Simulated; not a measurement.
# CH₅BFGa: Born-Oppenheimer dynamics

What does CH₅BFGa do in its first 100 fs at constant energy, with the temperature set to 300 K?

The runs use an electronic-structure code, Gaussian basis; r2SCAN/def2-SVP.

### 1 Structure used throughout

The geometry comes from an earlier relaxation with PBE0-D4 in a triple-zeta def2 set; it is a stationary point, not always the lowest conformer.

9 atoms, charge 0, spin multiplicity 1.

Atoms are counted from 1 here; the program's logs count them from 0.

Bond lengths: B1–C2 1.461 Å, B1–Ga4 2.213 Å, B1–H5 1.236 Å, B1–H6 1.189 Å, C2–F3 1.352 Å, C2–Ga4 2.261 Å, C2–H7 1.090 Å, Ga4–H8 1.561 Å, Ga4–H9 1.560 Å. Angles: C2–B1–Ga4 72.7°, C2–B1–H5 112.8°, C2–B1–H6 126.8°, Ga4–B1–H5 70.4°, Ga4–B1–H6 117.0°, H5–B1–H6 119.8°, B1–C2–F3 123.2°, B1–C2–Ga4 69.2°, B1–C2–H7 126.3°, F3–C2–Ga4 120.4°, F3–C2–H7 109.8°, Ga4–C2–H7 92.5°, B1–Ga4–C2 38.1°, B1–Ga4–H8 126.3°, B1–Ga4–H9 105.3°, C2–Ga4–H8 104.1°, C2–Ga4–H9 129.6°, H8–Ga4–H9 125.2°.

As a file:

```csv
atom,x (Å),y (Å),z (Å)
B1,-0.38626,0.92661,0.47732
C2,0.82684,0.72569,-0.31126
F3,2.07187,0.83575,0.20524
Ga4,-0.32836,-1.20692,-0.10611
H5,-1.41462,0.63996,-0.14590
H6,-0.44802,1.16613,1.64070
H7,0.88408,0.63091,-1.39590
H8,-0.39102,-1.76858,-1.56122
H9,-0.72592,-1.99585,1.18013
```

### 2 Dynamics

Contents of in.yaml:

```yaml
crystal:
  periodic: [false, false, false]
  atoms:
    - {symbol: B, position_ang: [-0.386258, 0.926609, 0.477319]}
    - {symbol: C, position_ang: [0.826842, 0.725695, -0.311256]}
    - {symbol: F, position_ang: [2.071871, 0.835751, 0.205240]}
    - {symbol: Ga, position_ang: [-0.328357, -1.206924, -0.106110]}
    - {symbol: H, position_ang: [-1.414618, 0.639956, -0.145904]}
    - {symbol: H, position_ang: [-0.448021, 1.166126, 1.640697]}
    - {symbol: H, position_ang: [0.884079, 0.630910, -1.395901]}
    - {symbol: H, position_ang: [-0.391020, -1.768579, -1.561218]}
    - {symbol: H, position_ang: [-0.725917, -1.995846, 1.180131]}
basis:
  gaussian: {orbitals: def2-SVP}
hamiltonian: {xc: {name: r2SCAN}}
md: {timestep: 2 fs, n_steps: 50, ensemble: nve, temperature: 300, initial_velocities: maxwell_boltzmann, seed: 199}
```

Launch:

```console
$ dft run in.yaml --threads 2 --pin off --events-out ev --progress --plain --max-ram 4352MiB
```

The log of the run:

```text
Functional definition: r2SCAN
  name "r2SCAN"
  cite "Furness, Kaplan, Ning, Perdew & Sun, J. Phys. Chem. Lett. 11, 8208 (2020) doi:10.1021/acs.jpclett.0c02405"
  cite "Furness, Kaplan, Ning, Perdew & Sun, J. Phys. Chem. Lett. 11, 9248 (2020) doi:10.1021/acs.jpclett.0c03077"
  parent r2scan
  parameter k0 = 0.174
  parameter k1 = 0.065
  parameter a1 = 4.9479
  exchange = r2scan_x(k0 = k0, k1 = k1, a1 = a1)
  correlation = r2scan_c
1105 factors; their error is unknown
mean field evaluation 1: about -56871.1834 eV, gradient 4.4e1 eV
mean field evaluation 2: about -56866.2138 eV, gradient 6.3e1 eV
mean field evaluation 4: about -56875.6070 eV, gradient 3.2e0 eV
mean field evaluation 8: about -56875.5872 eV, gradient 1.6e-1 eV
mean field evaluation 16: about -56875.5873 eV, gradient 5.1e-5 eV
mean field -56875.58728296 eV, -2090.1392809909 hartree, gradient 5.1e-5 eV, S^2 0.000000; 0 other end points of the search recorded, 0 dependent functions left out
the calculation of the forces begins
reference -56875.58729421 eV, -2090.1392814047 hartree; 28, 28 occupied and 71, 71 virtual orbitals, 1105 factors
md step     0: t =     0.00 fs  T =   300.0 K  F+E_penalty+E_count = -56875.58728296 eV  E_kin = 0.271446 eV  conserved = -56875.31583696 eV  (27 SCF iters)
these checks for a lower state are left out or cut short: starts, cluster_reference, orbital_swaps, neighbouring_geometries, increment
1105 factors; their error is unknown
mean field -56875.40625250 eV, -2090.1326282445 hartree, gradient 2.3e-5 eV, S^2 0.000000; 0 other end points of the search recorded, 0 dependent functions left out
the calculation of the forces begins
reference -56875.40626373 eV, -2090.1326286572 hartree; 28, 28 occupied and 71, 71 virtual orbitals, 1105 factors
md step     1: t =     2.00 fs  T =   171.9 K  F+E_penalty+E_count = -56875.40625250 eV  E_kin = 0.155540 eV  conserved = -56875.25071273 eV  (30 SCF iters)
these checks for a lower state are left out or cut short: starts, cluster_reference, orbital_swaps, neighbouring_geometries, increment
1105 factors; their error is unknown
mean field -56875.50377953 eV, -2090.1362122966 hartree, gradient 1.9e-5 eV, S^2 0.000000; 0 other end points of the search recorded, 0 dependent functions left out
the calculation of the forces begins
reference -56875.50379074 eV, -2090.1362127087 hartree; 28, 28 occupied and 71, 71 virtual orbitals, 1105 factors
md step     2: t =     4.00 fs  T =   215.6 K  F+E_penalty+E_count = -56875.50377953 eV  E_kin = 0.195115 eV  conserved = -56875.30866416 eV  (30 SCF iters)
[... from here on, the SCF cycles and remarks between the steps are left out ...]
md step     3: t =     6.00 fs  T =   124.2 K  F+E_penalty+E_count = -56875.38953883 eV  E_kin = 0.112354 eV  conserved = -56875.27718483 eV  (31 SCF iters)
md step     4: t =     8.00 fs  T =   108.5 K  F+E_penalty+E_count = -56875.37448693 eV  E_kin = 0.098189 eV  conserved = -56875.27629768 eV  (31 SCF iters)
md step     5: t =    10.00 fs  T =   179.8 K  F+E_penalty+E_count = -56875.47201229 eV  E_kin = 0.162661 eV  conserved = -56875.30935169 eV  (30 SCF iters)
md step     6: t =    12.00 fs  T =    88.6 K  F+E_penalty+E_count = -56875.33321891 eV  E_kin = 0.080170 eV  conserved = -56875.25304862 eV  (30 SCF iters)
md step     7: t =    14.00 fs  T =   186.1 K  F+E_penalty+E_count = -56875.47866193 eV  E_kin = 0.168418 eV  conserved = -56875.31024364 eV  (30 SCF iters)
md step     8: t =    16.00 fs  T =   162.9 K  F+E_penalty+E_count = -56875.43316742 eV  E_kin = 0.147360 eV  conserved = -56875.28580739 eV  (31 SCF iters)
md step     9: t =    18.00 fs  T =   133.2 K  F+E_penalty+E_count = -56875.40018883 eV  E_kin = 0.120561 eV  conserved = -56875.27962744 eV  (31 SCF iters)
md step    10: t =    20.00 fs  T =   172.1 K  F+E_penalty+E_count = -56875.46322204 eV  E_kin = 0.155737 eV  conserved = -56875.30748465 eV  (31 SCF iters)
md step    11: t =    22.00 fs  T =    88.6 K  F+E_penalty+E_count = -56875.33578918 eV  E_kin = 0.080183 eV  conserved = -56875.25560623 eV  (30 SCF iters)
md step    12: t =    24.00 fs  T =   187.2 K  F+E_penalty+E_count = -56875.48574030 eV  E_kin = 0.169378 eV  conserved = -56875.31636265 eV  (31 SCF iters)
md step    13: t =    26.00 fs  T =   138.2 K  F+E_penalty+E_count = -56875.40945664 eV  E_kin = 0.125003 eV  conserved = -56875.28445399 eV  (31 SCF iters)
md step    14: t =    28.00 fs  T =   125.1 K  F+E_penalty+E_count = -56875.39424478 eV  E_kin = 0.113152 eV  conserved = -56875.28109234 eV  (31 SCF iters)
md step    15: t =    30.00 fs  T =   205.6 K  F+E_penalty+E_count = -56875.49888813 eV  E_kin = 0.186076 eV  conserved = -56875.31281246 eV  (30 SCF iters)
md step    16: t =    32.00 fs  T =   123.6 K  F+E_penalty+E_count = -56875.37358715 eV  E_kin = 0.111815 eV  conserved = -56875.26177169 eV  (30 SCF iters)
md step    17: t =    34.00 fs  T =   195.2 K  F+E_penalty+E_count = -56875.49493541 eV  E_kin = 0.176639 eV  conserved = -56875.31829604 eV  (29 SCF iters)
md step    18: t =    36.00 fs  T =   121.7 K  F+E_penalty+E_count = -56875.39966455 eV  E_kin = 0.110152 eV  conserved = -56875.28951297 eV  (30 SCF iters)
md step    19: t =    38.00 fs  T =    73.8 K  F+E_penalty+E_count = -56875.34652454 eV  E_kin = 0.066790 eV  conserved = -56875.27973477 eV  (31 SCF iters)
md step    20: t =    40.00 fs  T =   171.6 K  F+E_penalty+E_count = -56875.47015844 eV  E_kin = 0.155267 eV  conserved = -56875.31489105 eV  (31 SCF iters)
md step    21: t =    42.00 fs  T =   104.5 K  F+E_penalty+E_count = -56875.36572412 eV  E_kin = 0.094559 eV  conserved = -56875.27116501 eV  (30 SCF iters)
md step    22: t =    44.00 fs  T =   156.7 K  F+E_penalty+E_count = -56875.45833873 eV  E_kin = 0.141790 eV  conserved = -56875.31654825 eV  (30 SCF iters)
md step    23: t =    46.00 fs  T =   138.0 K  F+E_penalty+E_count = -56875.41802275 eV  E_kin = 0.124823 eV  conserved = -56875.29319966 eV  (31 SCF iters)
md step    24: t =    48.00 fs  T =   139.1 K  F+E_penalty+E_count = -56875.41665495 eV  E_kin = 0.125838 eV  conserved = -56875.29081653 eV  (31 SCF iters)
md step    25: t =    50.00 fs  T =   203.6 K  F+E_penalty+E_count = -56875.50119290 eV  E_kin = 0.184265 eV  conserved = -56875.31692814 eV  (31 SCF iters)
md step    26: t =    52.00 fs  T =   107.8 K  F+E_penalty+E_count = -56875.37188118 eV  E_kin = 0.097519 eV  conserved = -56875.27436266 eV  (30 SCF iters)
md step    27: t =    54.00 fs  T =   155.8 K  F+E_penalty+E_count = -56875.46043314 eV  E_kin = 0.140930 eV  conserved = -56875.31950331 eV  (31 SCF iters)
md step    28: t =    56.00 fs  T =   134.3 K  F+E_penalty+E_count = -56875.41852357 eV  E_kin = 0.121543 eV  conserved = -56875.29698036 eV  (31 SCF iters)
md step    29: t =    58.00 fs  T =   132.8 K  F+E_penalty+E_count = -56875.41360586 eV  E_kin = 0.120149 eV  conserved = -56875.29345663 eV  (31 SCF iters)
md step    30: t =    60.00 fs  T =   200.9 K  F+E_penalty+E_count = -56875.50273363 eV  E_kin = 0.181799 eV  conserved = -56875.32093422 eV  (31 SCF iters)
md step    31: t =    62.00 fs  T =   109.4 K  F+E_penalty+E_count = -56875.37498064 eV  E_kin = 0.098946 eV  conserved = -56875.27603506 eV  (30 SCF iters)
md step    32: t =    64.00 fs  T =   187.7 K  F+E_penalty+E_count = -56875.49577984 eV  E_kin = 0.169851 eV  conserved = -56875.32592860 eV  (30 SCF iters)
md step    33: t =    66.00 fs  T =   164.6 K  F+E_penalty+E_count = -56875.45406253 eV  E_kin = 0.148946 eV  conserved = -56875.30511681 eV  (31 SCF iters)
md step    34: t =    68.00 fs  T =   105.8 K  F+E_penalty+E_count = -56875.38862077 eV  E_kin = 0.095722 eV  conserved = -56875.29289864 eV  (31 SCF iters)
md step    35: t =    70.00 fs  T =   170.3 K  F+E_penalty+E_count = -56875.47464012 eV  E_kin = 0.154118 eV  conserved = -56875.32052205 eV  (30 SCF iters)
md step    36: t =    72.00 fs  T =   117.2 K  F+E_penalty+E_count = -56875.39245282 eV  E_kin = 0.106003 eV  conserved = -56875.28644940 eV  (28 SCF iters)
md step    37: t =    74.00 fs  T =   183.8 K  F+E_penalty+E_count = -56875.49072902 eV  E_kin = 0.166262 eV  conserved = -56875.32446654 eV  (30 SCF iters)
md step    38: t =    76.00 fs  T =   179.0 K  F+E_penalty+E_count = -56875.47141434 eV  E_kin = 0.161953 eV  conserved = -56875.30946141 eV  (30 SCF iters)
md step    39: t =    78.00 fs  T =   138.7 K  F+E_penalty+E_count = -56875.42288452 eV  E_kin = 0.125477 eV  conserved = -56875.29740707 eV  (30 SCF iters)
md step    40: t =    80.00 fs  T =   209.7 K  F+E_penalty+E_count = -56875.51182886 eV  E_kin = 0.189785 eV  conserved = -56875.32204415 eV  (30 SCF iters)
md step    41: t =    82.00 fs  T =   161.8 K  F+E_penalty+E_count = -56875.44289850 eV  E_kin = 0.146389 eV  conserved = -56875.29650956 eV  (30 SCF iters)
md step    42: t =    84.00 fs  T =   178.3 K  F+E_penalty+E_count = -56875.48873614 eV  E_kin = 0.161294 eV  conserved = -56875.32744218 eV  (30 SCF iters)
md step    43: t =    86.00 fs  T =   125.0 K  F+E_penalty+E_count = -56875.42087893 eV  E_kin = 0.113061 eV  conserved = -56875.30781808 eV  (30 SCF iters)
md step    44: t =    88.00 fs  T =    88.6 K  F+E_penalty+E_count = -56875.38043270 eV  E_kin = 0.080160 eV  conserved = -56875.30027254 eV  (30 SCF iters)
md step    45: t =    90.00 fs  T =   174.6 K  F+E_penalty+E_count = -56875.48428949 eV  E_kin = 0.157949 eV  conserved = -56875.32634023 eV  (30 SCF iters)
md step    46: t =    92.00 fs  T =   120.8 K  F+E_penalty+E_count = -56875.40846758 eV  E_kin = 0.109301 eV  conserved = -56875.29916639 eV  (30 SCF iters)
md step    47: t =    94.00 fs  T =   156.8 K  F+E_penalty+E_count = -56875.46698626 eV  E_kin = 0.141881 eV  conserved = -56875.32510488 eV  (30 SCF iters)
md step    48: t =    96.00 fs  T =   166.4 K  F+E_penalty+E_count = -56875.46717310 eV  E_kin = 0.150595 eV  conserved = -56875.31657766 eV  (30 SCF iters)
md step    49: t =    98.00 fs  T =   126.9 K  F+E_penalty+E_count = -56875.41990880 eV  E_kin = 0.114862 eV  conserved = -56875.30504729 eV  (30 SCF iters)
these checks for a lower state are left out or cut short: starts, cluster_reference, orbital_swaps, neighbouring_geometries, increment
1105 factors; their error is unknown
mean field -56875.48220243 eV, -2090.1354193527 hartree, gradient 2.3e-5 eV, S^2 0.000000; 0 other end points of the search recorded, 0 dependent functions left out
the calculation of the forces begins
reference -56875.48221374 eV, -2090.1354197684 hartree; 28, 28 occupied and 71, 71 virtual orbitals, 1105 factors
1105 factors; their error is unknown
mean field evaluation 416: about -56875.4822 eV, gradient 3.6e-2 eV
mean field -56875.48220243 eV, -2090.1354193527 hartree, gradient 2.3e-5 eV, S^2 0.000000; 1 other end points of the search recorded, 0 dependent functions left out
the calculation of the forces begins
reference -56875.48221374 eV, -2090.1354197684 hartree; 28, 28 occupied and 71, 71 virtual orbitals, 1105 factors
md step    50: t =   100.00 fs  T =   171.4 K  F+E_penalty+E_count = -56875.48220243 eV  E_kin = 0.155116 eV  conserved = -56875.32708623 eV  (29 SCF iters)
Total energy: -56875.48221374 eV, -2090.1354197684 hartree
Atom 0 at    -0.400157     0.930829     0.461451 Å, force    -0.006602    -0.001429     0.016501 eV/Å
Atom 1 at     0.834877     0.678135    -0.298695 Å, force    -0.626257     0.297346    -1.310531 eV/Å
Atom 2 at     2.063873     0.835245     0.216823 Å, force     0.340705    -0.107134     0.146360 eV/Å
Atom 3 at    -0.321172    -1.201175    -0.110567 Å, force    -0.330341    -0.201292     0.508926 eV/Å
Atom 4 at    -1.451399     0.582533    -0.139314 Å, force     0.296365     0.133754     0.242015 eV/Å
Atom 5 at    -0.388498     1.206047     1.619293 Å, force    -0.234229     0.063125     0.302134 eV/Å
Atom 6 at     0.844023     0.698713    -1.424119 Å, force     0.198386    -0.263633     0.647915 eV/Å
Atom 7 at    -0.812961    -1.712468    -1.491561 Å, force     0.211220    -0.066534    -0.128654 eV/Å
Atom 8 at    -0.579585    -1.968930     1.264001 Å, force     0.150752     0.145797    -0.424665 eV/Å
Dipole moment:    -0.090327    -0.152997    -0.236179 e Å
```

Run time: 2.8 min. Hardware: 2 threads of Arm Neoverse V1, shared host.

### 3 Frames and traces

One row in 4; energies are counted from the first frame:

```
time (fs)  T (K)  potential (meV)  conserved (meV)  C2–H7 (Å)
      0.0    300              0.0             0.00      1.090
      8.0    109            212.8            39.54      1.184
     16.0    163            154.1            30.03      1.176
     24.0    187            101.5            -0.53      1.083
     32.0    124            213.7            54.07      1.019
     40.0    172            117.1             0.95      1.107
     48.0    139            170.6            25.02      1.181
     56.0    134            168.8            18.86      1.166
     64.0    188             91.5           -10.09      1.072
     72.0    117            194.8            29.39      1.029
     80.0    210             75.5            -6.21      1.116
     88.0     89            206.9            15.56      1.180
     96.0    166            120.1            -0.74      1.153
```

Positions (Å) and forces (eV/Å) at 100.0 fs:

```xyz
9

B    -0.400    0.931    0.461   -0.007   -0.001    0.017
C     0.835    0.678   -0.299   -0.626    0.297   -1.311
F     2.064    0.835    0.217    0.341   -0.107    0.146
Ga   -0.321   -1.201   -0.111   -0.330   -0.201    0.509
H    -1.451    0.583   -0.139    0.296    0.134    0.242
H    -0.388    1.206    1.619   -0.234    0.063    0.302
H     0.844    0.699   -1.424    0.198   -0.264    0.648
H    -0.813   -1.712   -1.492    0.211   -0.067   -0.129
H    -0.580   -1.969    1.264    0.151    0.146   -0.425
```

### 4 Results

| quantity | value |
| --- | --- |
| length | 50 steps of 2.0 fs |
| temperature, first and last frame | 300, 171 K |
| temperature, second half | mean 153 K, from 89 to 210 K |
| swing of the potential | 254 meV |
| largest change of the conserved energy | 65.12 meV |
| range of C2–H7 | 1.016 to 1.185 Å |

**Reading.** From 300 K at the start the temperature swings between 74 and 300 K: with 9 atoms it has no steady value yet; starting near a minimum, about half of the kinetic energy flows into the potential. The conserved energy moves by 65.12 meV, 25.6 % of the potential's swing: the step is long for the fastest motion. C2–H7 swings most, by 0.17 Å; no bond breaks. A run of 100 fs gives no averages.
